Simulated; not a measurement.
# ZrBr: a listed cell, distorted in several ways

Aim: see how energy, forces, stress and gap of ZrBr answer to random distortions, further strains and shifts, swapped elements, distortions that keep the symmetry. Nothing is relaxed unless a step says so.

Computed with an electronic-structure code (DFT PBEsol, scalar-relativistic, plane waves, PAW, unless a step's input says otherwise).

## Step 1: Starting point

Symmetry: P-3m1, No. 164, trigonal system. The conventional cell has a = 3.454 Å, b = 3.454 Å, c = 9.989 Å, α = 90.00°, β = 90.00°, γ = 120.00°. Around Zr (site symmetry 3m) lie 3 Br at 2.78 Å and 3 Zr at 3.17 Å. Br (site symmetry 3m) is surrounded by 3 Zr at 2.78 Å.

As a file:

```cif
data_structure
_symmetry_space_group_name_H-M 'P 1'
_symmetry_Int_Tables_number 1
_cell_length_a 3.4544
_cell_length_b 3.4544
_cell_length_c 9.9889
_cell_angle_alpha 90.000
_cell_angle_beta 90.000
_cell_angle_gamma 120.000
_cell_volume 103.23
loop_
_atom_site_label
_atom_site_type_symbol
_atom_site_fract_x
_atom_site_fract_y
_atom_site_fract_z
_atom_site_occupancy
Zr1 Zr 0.66667 0.33333 0.62348 1
Zr2 Zr 0.33333 0.66667 0.37652 1
Br1 Br 0.66667 0.33333 0.18258 1
Br2 Br 0.33333 0.66667 0.81742 1
```

The structure comes from the Materials Project (structure only).

## Step 2: Random moves and strain, cell strained

Against the listed cell: strain xx, yy, zz, yz, xz, xy = +1.9, +0.2, +1.4, -0.5, +0.3, +0.0 %; atoms moved by 0.03 Å root mean square, at most 0.04 Å.

input.yaml

```yaml
crystal:
  lattice:
    - [3.5198823346, -0.0014508426, 0.0096031963]
    - [-1.7611976339, 2.997218654, -0.0184731509]
    - [0.0277690414, -0.0456491077, 10.1318044714]
  atoms:
    - { symbol: Zr, position: [0.6539690117, 0.3261699114, 0.6211160645] }
    - { symbol: Zr, position: [0.3339874877, 0.6634242405, 0.3781310972] }
    - { symbol: Br, position: [0.6759236378, 0.3428500212, 0.1826285424] }
    - { symbol: Br, position: [0.3361198628, 0.6675558268, 0.8181232949] }
basis:
  ecutwfc: 420
kpoints:
  mp_grid: { grid: [12, 12, 4] }
hamiltonian:
  xc: pbesol
scf:
  occupations: { method: gaussian, width: 0.1 }
output:
  forces: true
  stress: true
  eigenvalues: true
```

What it wrote, cut to the lines that bear on the results:

```text
Warning: RAYON_NUM_THREADS=1 ignored (pool sized by the plan → 1); use --threads N
[...]
Pseudopotentials: kind: paw
Pseudopotential: Zr, paw, valence charge 12, recommended cutoff 420 eV (normal), Zr.paw
Pseudopotential: Br, paw, valence charge 7, recommended cutoff 420 eV (normal), Br.paw
Functional definition: PBEsol
[...]
Crystal: 4 atoms, lattice volume = 106.860 Å³
Basis set: ecut = 420 eV, 2071 PW (Γ), exchange–correlation on 48×48×144 points (8 copies of the dense FFT grid, shifted against one another)
Bands: 23, of which v1, the nominal top of the filled ones, is band 19 counted from 1 (18 counted from 0)
Symmetry: 1 space group operations
Space group: P1 (ITA 1), of the structure as read, at distance tolerance 4.7e-5 Å
k-points: 292 of 576 (time reversal used)
[...]
SCF iter   1: F=—  HF=-13734.027562 eV  |F-HF|=—  |Δ(HF+E_count)|=         —  Δρ=3.71e-3  dr2=1.81e-2  ethr=1.77e-3  ⟨swp⟩=6.0  Hψ=32534  notcnv=0
[...]
SCF iter   7: F=-13734.029745 eV  HF=-13734.029745 eV  |F-HF|=2.63e-9  |Δ(HF+E_count)|=   4.88e-8  Δρ=2.38e-6  dr2=7.63e-9  ethr=2.63e-10  ⟨swp⟩=6.9  Hψ=33097  notcnv=0
[...]
SCF converged after 7 iterations
Free energy (F): -13734.029745 eV
[...]
E sigma→0 (E₀):  -13734.022637 eV
Entropy (-TS):   -0.014216 eV (-3.554 meV/atom)
Fermi energy:    8.881971 eV
[...]
--- Forces (eV/Å), atoms counted from 1 ---
  atom   1  Zr     0.13291592     0.08220157     0.48458179
  atom   2  Zr    -0.02677691     0.06063724    -0.40280541
  atom   3  Br     0.00845194    -0.09947812     0.64743237
  atom   4  Br    -0.11459107    -0.04336096    -0.72920766
[...]
--- Stress (GPa, compression-positive) ---
       -5.520120      -0.146823      -0.321439
       -0.146823      -4.423026       0.333363
       -0.321439       0.333363      -5.138048
  P = ⅓ Tr σ = -5.0271 GPa (-50.271 kbar)
--- Band table (eV; the first three rows and the last of 292) ---
  k-point 0: bands = ["-40.3848", "-40.3115", "-18.6570", "-18.2507", "-18.2373", "-18.2350", "-18.1689", "-18.1394", "-7.8093", "-7.7026", "2.6982", "3.6330", "6.0875", "6.1760", "6.2362", "6.2859", "6.3317", "7.4749", "9.3203", "9.4748", "9.6635", "9.6969", "9.8669"]
[...]
```

It took 50 s on 1 thread of an Arm CPU, shared host; peak memory 0.76 GiB.

## Step 3: A distortion that keeps the symmetry

Against the listed cell: strain xx, yy, zz, yz, xz, xy = +4.8, +4.8, +3.3, +0.0, +0.0, +0.0 %; atoms moved by 0.06 Å root mean square, at most 0.07 Å.

input.yaml

```yaml
crystal:
  lattice:
    - [3.6197141233, 0.0, 0.0]
    - [-1.8098570617, 3.1347643852, 0.0]
    - [0.0, 0.0, 10.3170978955]
  atoms:
    - { symbol: Zr, position: [0.6666666667, 0.3333333333, 0.6169384211] }
    - { symbol: Zr, position: [0.3333333333, 0.6666666667, 0.3830615789] }
    - { symbol: Br, position: [0.6666666667, 0.3333333333, 0.1771654912] }
    - { symbol: Br, position: [0.3333333333, 0.6666666667, 0.8228345088] }
basis:
  ecutwfc: 420
kpoints:
  mp_grid: { grid: [15, 15, 4] }
hamiltonian:
  xc: pbesol
scf:
  occupations: { method: gaussian, width: 0.1 }
output:
  forces: true
  stress: true
  eigenvalues: true
```

What it wrote, cut to the lines that bear on the results:

```text
Warning: RAYON_NUM_THREADS=1 ignored (pool sized by the plan → 1); use --threads N
[...]
[... 4 set-up lines as earlier in the session ...]
[...]
Crystal: 4 atoms, lattice volume = 117.068 Å³
Basis set: ecut = 420 eV, 2255 PW (Γ), exchange–correlation on 50×50×144 points (8 copies of the dense FFT grid, shifted against one another)
Bands: 23, of which v1, the nominal top of the filled ones, is band 19 counted from 1 (18 counted from 0)
Symmetry: 12 space group operations
Space group: P-3m1 (ITA 164), of the structure as read, at distance tolerance 4.9e-5 Å
k-points: 100 of 900
[...]
SCF iter   1: F=—  HF=-13733.364904 eV  |F-HF|=—  |Δ(HF+E_count)|=         —  Δρ=3.65e-3  dr2=1.00e-2  ethr=1.77e-3  ⟨swp⟩=6.1  Hψ=10869  notcnv=0
[...]
SCF iter   6: F=-13733.368479 eV  HF=-13733.368479 eV  |F-HF|=2.01e-9  |Δ(HF+E_count)|=   3.12e-7  Δρ=9.66e-6  dr2=9.48e-8  ethr=2.63e-10  ⟨swp⟩=4.4  Hψ=11041  notcnv=0
[...]
SCF converged after 6 iterations
Free energy (F): -13733.368479 eV
[...]
E sigma→0 (E₀):  -13733.361816 eV
Entropy (-TS):   -0.013326 eV (-3.331 meV/atom)
Fermi energy:    7.615927 eV
[...]
--- Forces (eV/Å), atoms counted from 1 ---
  atom   1  Zr    -0.00000000    -0.00000000     1.17302676
  atom   2  Zr     0.00000000     0.00000000    -1.17302676
  atom   3  Br     0.00000000     0.00000000     1.49276006
  atom   4  Br    -0.00000000    -0.00000000    -1.49276006
[...]
--- Stress (GPa, compression-positive) ---
       -9.215301      -0.000000      -0.000000
       -0.000000      -9.215301      -0.000000
       -0.000000      -0.000000      -9.897372
  P = ⅓ Tr σ = -9.4427 GPa (-94.427 kbar)
--- Band table (eV; the first three rows and the last of 100) ---
[... band rows left out ...]
[...]
```

Run time: 11 s. Hardware: 1 thread of an Arm CPU, shared host; peak memory 0.48 GiB.

## Step 4: A change within a subgroup

What differs from the listed cell: strain xx, yy, zz, yz, xz, xy = +1.1, +3.5, +8.3, -1.2, -2.1, -2.1 %; atoms moved by 0.10 Å root mean square, at most 0.13 Å.

input.yaml

```yaml
crystal:
  lattice:
    - [3.4907618509, -0.0737511657, -0.0742002361]
    - [-1.8092513085, 3.1337365604, 4.4389e-06]
    - [-0.2145607951, -0.1238619115, 10.816541087]
  atoms:
    - { symbol: Zr, position: [0.6570705662, 0.3414388305, 0.621774745] }
    - { symbol: Zr, position: [0.3429294338, 0.6843682643, 0.378225255] }
    - { symbol: Br, position: [0.6565456801, 0.3153692927, 0.1707385035] }
    - { symbol: Br, position: [0.3434543199, 0.6588236125, 0.8292614965] }
basis:
  ecutwfc: 420
kpoints:
  mp_grid: { grid: [12, 12, 4] }
hamiltonian:
  xc: pbesol
scf:
  occupations: { method: gaussian, width: 0.1 }
output:
  forces: true
  stress: true
  eigenvalues: true
```

What it wrote, cut to the lines that bear on the results:

```text
Warning: 1 symmetry operations that the atoms keep within the bar at which the run's group was sought (crystal.symmetry.tolerance 1.0e-5, or twice it) were not taken beside the 1 unitary ones that the detection took (of a slab, those that keep its plane). If the more symmetric cell is [...]
Warning: RAYON_NUM_THREADS=1 ignored (pool sized by the plan → 1); use --threads N
[...]
[... 4 set-up lines as earlier in the session ...]
[...]
Crystal: 4 atoms, lattice volume = 116.814 Å³
Basis set: ecut = 420 eV, 2255 PW (Γ), exchange–correlation on 48×50×150 points (8 copies of the dense FFT grid, shifted against one another)
Bands: 23, of which v1, the nominal top of the filled ones, is band 19 counted from 1 (18 counted from 0)
[... 1 set-up line as earlier in the session ...]
Space group: P1 (ITA 1), of the structure as read, at distance tolerance 4.9e-5 Å
k-points: 292 of 576 (time reversal used)
[...]
SCF iter   1: F=—  HF=-13733.039814 eV  |F-HF|=—  |Δ(HF+E_count)|=         —  Δρ=4.08e-3  dr2=3.67e-2  ethr=1.77e-3  ⟨swp⟩=6.1  Hψ=31554  notcnv=0
[...]
SCF iter   7: F=-13733.039300 eV  HF=-13733.039300 eV  |F-HF|=4.73e-9  |Δ(HF+E_count)|=   7.31e-9  Δρ=2.13e-6  dr2=9.57e-9  ethr=2.63e-10  ⟨swp⟩=6.1  Hψ=29140  notcnv=0
[...]
SCF converged after 7 iterations
Free energy (F): -13733.039300 eV
[...]
E sigma→0 (E₀):  -13733.032565 eV
Entropy (-TS):   -0.013470 eV (-3.367 meV/atom)
Fermi energy:    7.513128 eV
[...]
--- Forces (eV/Å), atoms counted from 1 ---
  atom   1  Zr     0.06793365    -0.03790629     0.68821362
  atom   2  Zr    -0.00114847    -0.07776793    -0.68821733
  atom   3  Br    -0.00286234     0.07546826     1.96109992
  atom   4  Br    -0.06392347     0.04020719    -1.96110055
[...]
--- Stress (GPa, compression-positive) ---
       -7.109196       0.774624      -0.018918
        0.774624      -8.004103      -0.011009
       -0.018918      -0.011009     -16.887247
  P = ⅓ Tr σ = -10.6668 GPa (-106.668 kbar)
--- Band table (eV; the first three rows and the last of 292) ---
[... band rows left out ...]
[...]
```

It took 58 s on 1 thread of an Arm CPU, shared host; peak memory 0.8 GiB.

Sizes of the forces (eV/Å): Zr1 0.69, Zr2 0.69, Br3 1.96, Br4 1.96.

## Step 5: A distortion that keeps the symmetry

The change: strain xx, yy, zz, yz, xz, xy = +0.0, +0.0, -9.0, +0.0, +0.0, +0.0 %; atoms moved by 0.03 Å root mean square, at most 0.04 Å.

input.yaml

```yaml
crystal:
  lattice:
    - [3.4530399431, 0.0, 0.0]
    - [-1.7265199716, 2.990420311, 0.0]
    - [0.0, 0.0, 9.0859704284]
  atoms:
    - { symbol: Zr, position: [0.6666666667, 0.3333333333, 0.6255103077] }
    - { symbol: Zr, position: [0.3333333333, 0.6666666667, 0.3744896923] }
    - { symbol: Br, position: [0.6666666667, 0.3333333333, 0.1863136428] }
    - { symbol: Br, position: [0.3333333333, 0.6666666667, 0.8136863572] }
basis:
  ecutwfc: 420
kpoints:
  mp_grid: { grid: [15, 15, 4] }
hamiltonian:
  xc: pbesol
scf:
  occupations: { method: gaussian, width: 0.1 }
output:
  forces: true
  stress: true
  eigenvalues: true
```

What it wrote, cut to the lines that bear on the results:

```text
Warning: RAYON_NUM_THREADS=1 ignored (pool sized by the plan → 1); use --threads N
[...]
[... 4 set-up lines as earlier in the session ...]
[...]
Crystal: 4 atoms, lattice volume = 93.822 Å³
Basis set: ecut = 420 eV, 1819 PW (Γ), exchange–correlation on 48×48×128 points (8 copies of the dense FFT grid, shifted against one another)
Bands: 23, of which v1, the nominal top of the filled ones, is band 19 counted from 1 (18 counted from 0)
[... 1 set-up line as earlier in the session ...]
Space group: P-3m1 (ITA 164), of the structure as read, at distance tolerance 4.5e-5 Å
k-points: 100 of 900
[...]
SCF iter   1: F=—  HF=-13733.697153 eV  |F-HF|=—  |Δ(HF+E_count)|=         —  Δρ=4.77e-3  dr2=1.14e-1  ethr=1.77e-3  ⟨swp⟩=5.9  Hψ=11545  notcnv=0
[...]
SCF iter   7: F=-13733.680574 eV  HF=-13733.680574 eV  |F-HF|=3.66e-9  |Δ(HF+E_count)|=   9.75e-8  Δρ=4.61e-6  dr2=1.06e-8  ethr=2.63e-10  ⟨swp⟩=6.7  Hψ=11239  notcnv=0
[...]
SCF converged after 7 iterations
Free energy (F): -13733.680574 eV
[...]
E sigma→0 (E₀):  -13733.673653 eV
Entropy (-TS):   -0.013840 eV (-3.460 meV/atom)
Fermi energy:    10.714400 eV
[...]
--- Forces (eV/Å), atoms counted from 1 ---
  atom   1  Zr    -0.00000000    -0.00000000    -0.37344019
  atom   2  Zr     0.00000000     0.00000000     0.37344019
  atom   3  Br     0.00000000    -0.00000000    -1.91427019
  atom   4  Br    -0.00000000     0.00000000     1.91427019
[...]
--- Stress (GPa, compression-positive) ---
        2.724854      -0.000000      -0.000000
       -0.000000       2.724854      -0.000000
       -0.000000      -0.000000      17.753853
  P = ⅓ Tr σ = 7.7345 GPa (77.345 kbar)
--- Band table (eV; the first three rows and the last of 100) ---
[... band rows left out ...]
[...]
```

It took 9.6 s on 1 thread of an Arm CPU, shared host; peak memory 0.44 GiB.

## Step 6: A distortion of lower symmetry

What differs from the listed cell: strain xx, yy, zz, yz, xz, xy = +6.5, -4.2, -0.8, +2.2, +0.1, +1.4 %; atoms moved by 0.03 Å root mean square, at most 0.04 Å.

input.yaml

```yaml
crystal:
  lattice:
    - [3.6802695301, 0.0473941918, 0.00214172]
    - [-1.799090191, 2.8436194089, 0.0659706053]
    - [0.0061930956, 0.2238504384, 9.9121493558]
  atoms:
    - { symbol: Zr, position: [0.6585762311, 0.3291440849, 0.6207168787] }
    - { symbol: Zr, position: [0.3414237689, 0.6708559151, 0.3792831213] }
    - { symbol: Br, position: [0.6718732243, 0.3338131843, 0.1838249278] }
    - { symbol: Br, position: [0.3281267757, 0.6661868157, 0.8161750722] }
basis:
  ecutwfc: 420
kpoints:
  mp_grid: { grid: [12, 12, 4] }
hamiltonian:
  xc: pbesol
scf:
  occupations: { method: gaussian, width: 0.1 }
output:
  forces: true
  stress: true
  eigenvalues: true
```

What it wrote, cut to the lines that bear on the results:

```text
Warning: RAYON_NUM_THREADS=1 ignored (pool sized by the plan → 1); use --threads N
[...]
[... 4 set-up lines as earlier in the session ...]
[...]
Crystal: 4 atoms, lattice volume = 104.523 Å³
Basis set: ecut = 420 eV, 2067 PW (Γ), exchange–correlation on 50×48×144 points (8 copies of the dense FFT grid, shifted against one another)
Bands: 23, of which v1, the nominal top of the filled ones, is band 19 counted from 1 (18 counted from 0)
Symmetry: 2 space group operations
Space group: P-1 (ITA 2), of the structure as read, at distance tolerance 4.7e-5 Å
k-points: 292 of 576
[...]
SCF iter   1: F=—  HF=-13733.910924 eV  |F-HF|=—  |Δ(HF+E_count)|=         —  Δρ=4.14e-3  dr2=3.63e-2  ethr=1.77e-3  ⟨swp⟩=6.0  Hψ=32722  notcnv=0
[...]
SCF iter   7: F=-13733.909431 eV  HF=-13733.909431 eV  |F-HF|=1.13e-9  |Δ(HF+E_count)|=   3.79e-8  Δρ=2.49e-6  dr2=4.56e-9  ethr=2.63e-10  ⟨swp⟩=6.6  Hψ=31678  notcnv=0
[...]
SCF converged after 7 iterations
Free energy (F): -13733.909431 eV
[...]
E sigma→0 (E₀):  -13733.902750 eV
Entropy (-TS):   -0.013363 eV (-3.341 meV/atom)
Fermi energy:    9.156878 eV
[...]
--- Forces (eV/Å), atoms counted from 1 ---
  atom   1  Zr     0.11922990     0.72619420     0.26217377
  atom   2  Zr    -0.11922990    -0.72619420    -0.26217377
  atom   3  Br     0.05215889     0.53934966     0.12225856
  atom   4  Br    -0.05215889    -0.53934966    -0.12225856
[...]
--- Stress (GPa, compression-positive) ---
       -6.830984      -1.031762      -0.097332
       -1.031762       0.538729      -2.517349
       -0.097332      -2.517349      -0.347942
  P = ⅓ Tr σ = -2.2134 GPa (-22.134 kbar)
--- Band table (eV; the first three rows and the last of 292) ---
[... band rows left out ...]
[...]
```

Wall time 31 s (1 thread of an Arm CPU, shared host); peak memory 0.73 GiB.

Sizes of the forces (eV/Å): Zr1 0.78, Zr2 0.78, Br3 0.56, Br4 0.56.

## Step 7: One element swapped, cell strained: Zr → Pd, first probe

Against the listed cell: Pd takes all sites of Zr, and lengths are scaled by 0.927 as a first guess of the size; strain xx, yy, zz, yz, xz, xy = +2.9, +2.9, -0.1, +0.0, +0.0, +0.0 %; atoms moved by 0.15 Å root mean square, at most 0.16 Å.

input.yaml

```yaml
crystal:
  lattice:
    - [3.2934335796, 0.0, 0.0]
    - [-1.6467167898, 2.8521971456, 0.0]
    - [0.0, 0.0, 9.24571884]
  atoms:
    - { symbol: Pd, position: [0.6666666667, 0.3333333333, 0.6073040542] }
    - { symbol: Pd, position: [0.3333333333, 0.6666666667, 0.3926959458] }
    - { symbol: Br, position: [0.6666666667, 0.3333333333, 0.168824479] }
    - { symbol: Br, position: [0.3333333333, 0.6666666667, 0.831175521] }
basis:
  ecutwfc: 420
kpoints:
  mp_grid: { grid: [6, 6, 2] }
hamiltonian:
  xc: pbesol
scf:
  occupations: { method: gaussian, width: 0.1 }
output:
  forces: true
  stress: true
  eigenvalues: true
```

What it wrote, cut to the lines that bear on the results:

```text
Warning: RAYON_NUM_THREADS=1 ignored (pool sized by the plan → 1); use --threads N
[...]
[... 1 set-up line as earlier in the session ...]
Pseudopotential: Pd, paw, valence charge 18, recommended cutoff 420 eV (normal), Pd.paw
[... 2 set-up lines as earlier in the session ...]
[...]
Crystal: 4 atoms, lattice volume = 86.850 Å³
Basis set: ecut = 420 eV, 1759 PW (Γ), exchange–correlation on 48×48×128 points (8 copies of the dense FFT grid, shifted against one another)
Bands: 30, of which v1, the nominal top of the filled ones, is band 25 counted from 1 (24 counted from 0)
[... 1 set-up line as earlier in the session ...]
Space group: P-3m1 (ITA 164), of the structure as read, at distance tolerance 4.4e-5 Å
k-points: 14 of 72
[...]
SCF iter   1: F=—  HF=-19285.172808 eV  |F-HF|=—  |Δ(HF+E_count)|=         —  Δρ=1.14e-2  dr2=1.17e-1  ethr=1.77e-3  ⟨swp⟩=6.1  Hψ=1805  notcnv=0
[...]
SCF iter   9: F=-19285.148771 eV  HF=-19285.148771 eV  |F-HF|=7.35e-10  |Δ(HF+E_count)|=   5.61e-9  Δρ=1.89e-6  dr2=2.18e-9  ethr=2.00e-10  ⟨swp⟩=4.6  Hψ=1482  notcnv=0
[...]
SCF converged after 9 iterations
Free energy (F): -19285.148771 eV
[...]
E sigma→0 (E₀):  -19285.131150 eV
Entropy (-TS):   -0.035243 eV (-8.811 meV/atom)
Fermi energy:    9.192369 eV
[...]
--- Forces (eV/Å), atoms counted from 1 ---
  atom   1  Pd    -0.00000000    -0.00000000    -0.04939985
  atom   2  Pd     0.00000000     0.00000000     0.04939985
  atom   3  Br     0.00000000    -0.00000000     1.08507607
  atom   4  Br    -0.00000000     0.00000000    -1.08507607
[...]
--- Stress (GPa, compression-positive) ---
       -5.870103       0.000000      -0.000000
        0.000000      -5.870103      -0.000000
       -0.000000       0.000000     -11.720527
  P = ⅓ Tr σ = -7.8202 GPa (-78.202 kbar)
--- Band table (eV; the first three rows and the last of 14) ---
[...]
```

It took 1.9 s on 1 thread of an Arm CPU, shared host; peak memory 0.32 GiB.

## Step 8: Substitution of an element, cell strained: Zr → Pd

input.yaml: that of step 7 with these lines changed.

```diff
@@ -13,3 +13,3 @@
 kpoints:
-  mp_grid: { grid: [6, 6, 2] }
+  mp_grid: { grid: [15, 15, 6] }
 hamiltonian:
@@ -22 +22,2 @@
   eigenvalues: true
+  populations: true
```

What it wrote, cut to the lines that bear on the results:

```text
Warning: RAYON_NUM_THREADS=1 ignored (pool sized by the plan → 1); use --threads N
[...]
[... 4 set-up lines as earlier in the session ...]
[...]
Crystal: 4 atoms, lattice volume = 86.850 Å³
Basis set: ecut = 420 eV, 1759 PW (Γ), exchange–correlation on 48×48×128 points (8 copies of the dense FFT grid, shifted against one another)
Bands: 30, of which v1, the nominal top of the filled ones, is band 25 counted from 1 (24 counted from 0)
[... 2 set-up lines as earlier in the session ...]
k-points: 146 of 1350
[...]
SCF iter   1: F=—  HF=-19285.142284 eV  |F-HF|=—  |Δ(HF+E_count)|=         —  Δρ=1.18e-2  dr2=1.10e-1  ethr=1.77e-3  ⟨swp⟩=6.1  Hψ=19005  notcnv=0
[...]
SCF converged after 9 iterations
Free energy (F): -19285.118061 eV
[...]
E sigma→0 (E₀):  -19285.099441 eV
Entropy (-TS):   -0.037240 eV (-9.310 meV/atom)
Fermi energy:    9.176445 eV
[...]
--- Forces (eV/Å), atoms counted from 1 ---
  atom   1  Pd     0.00000000    -0.00000000     0.01705831
  atom   2  Pd     0.00000000     0.00000000    -0.01705831
  atom   3  Br     0.00000000    -0.00000000     1.09927931
  atom   4  Br    -0.00000000     0.00000000    -1.09927931
[...]
--- Stress (GPa, compression-positive) ---
       -5.584826       0.000000      -0.000000
       -0.000000      -5.584826       0.000000
       -0.000000      -0.000000     -12.005124
  P = ⅓ Tr σ = -7.7249 GPa (-77.249 kbar)
--- Band table (eV; the first three rows and the last of 146) ---
[...]
--- Löwdin populations: 4 sites ---
  site symbol       q [e]
     0     Pd     17.2683
     1     Pd     17.2683
     2     Br      7.2884
     3     Br      7.2884
  spilling = 0.017733 (of n_electrons = 50.000000)
```

Run time: 18 s. Hardware: 1 thread of an Arm CPU, shared host; peak memory 0.5 GiB.

Site by site:

| atom | Löwdin electrons |
| --- | --- |
| Pd1 | 17.27 |
| Pd2 | 17.27 |
| Br3 | 7.29 |
| Br4 | 7.29 |

The Löwdin counts miss 0.89 of the 50 electrons, which the atomic orbitals do not span, so they are no charges.

## Step 9: All points side by side

| step | case | energy (meV/atom) | pressure (GPa) | largest force (eV/Å) | gap on the mesh (eV) |
| --- | --- | --- | --- | --- | --- |
|  | listed cell, run earlier | 0 | -2.9 | 0.29 | 0.00 |
| 2 | random moves and strain, cell strained | +28.9* | -5.0 | 0.74 | 0.00 |
| 3 | a distortion that keeps the symmetry | +194.1 | -9.4 | 1.49 | 0.00 |
| 4 | a change within a subgroup | +276.5* | -10.7 | 1.96 | 0.00 |
| 5 | a distortion that keeps the symmetry | +116.2 | 7.7 | 1.91 | 0.00 |
| 6 | a distortion of lower symmetry | +58.9* | -2.2 | 0.78 | 0.00 |
| 8 | substitution of an element, cell strained: Zr → Pd | n/a | -7.7 | 1.10 | 0.00 |

Energies are counted from the listed cell, with the smearing taken to zero; a star marks another k mesh, which can shift energies by itself, so starred rows don't rank against the others. Other atoms or functionals have another zero of energy (n/a). A gap of 0.00 means none on the mesh at this level.

What this shows: The listed cell carries -2.9 GPa and forces up to 0.29 eV/Å at this level, so it is not this functional's equilibrium. The comparable points lie above the listed cell. Among the distorted cells of the listed formula and level the largest force, 1.96 eV/Å, comes in step 4, shared by 2 atoms. The distorted cells of the listed formula and level show no gap on the mesh.
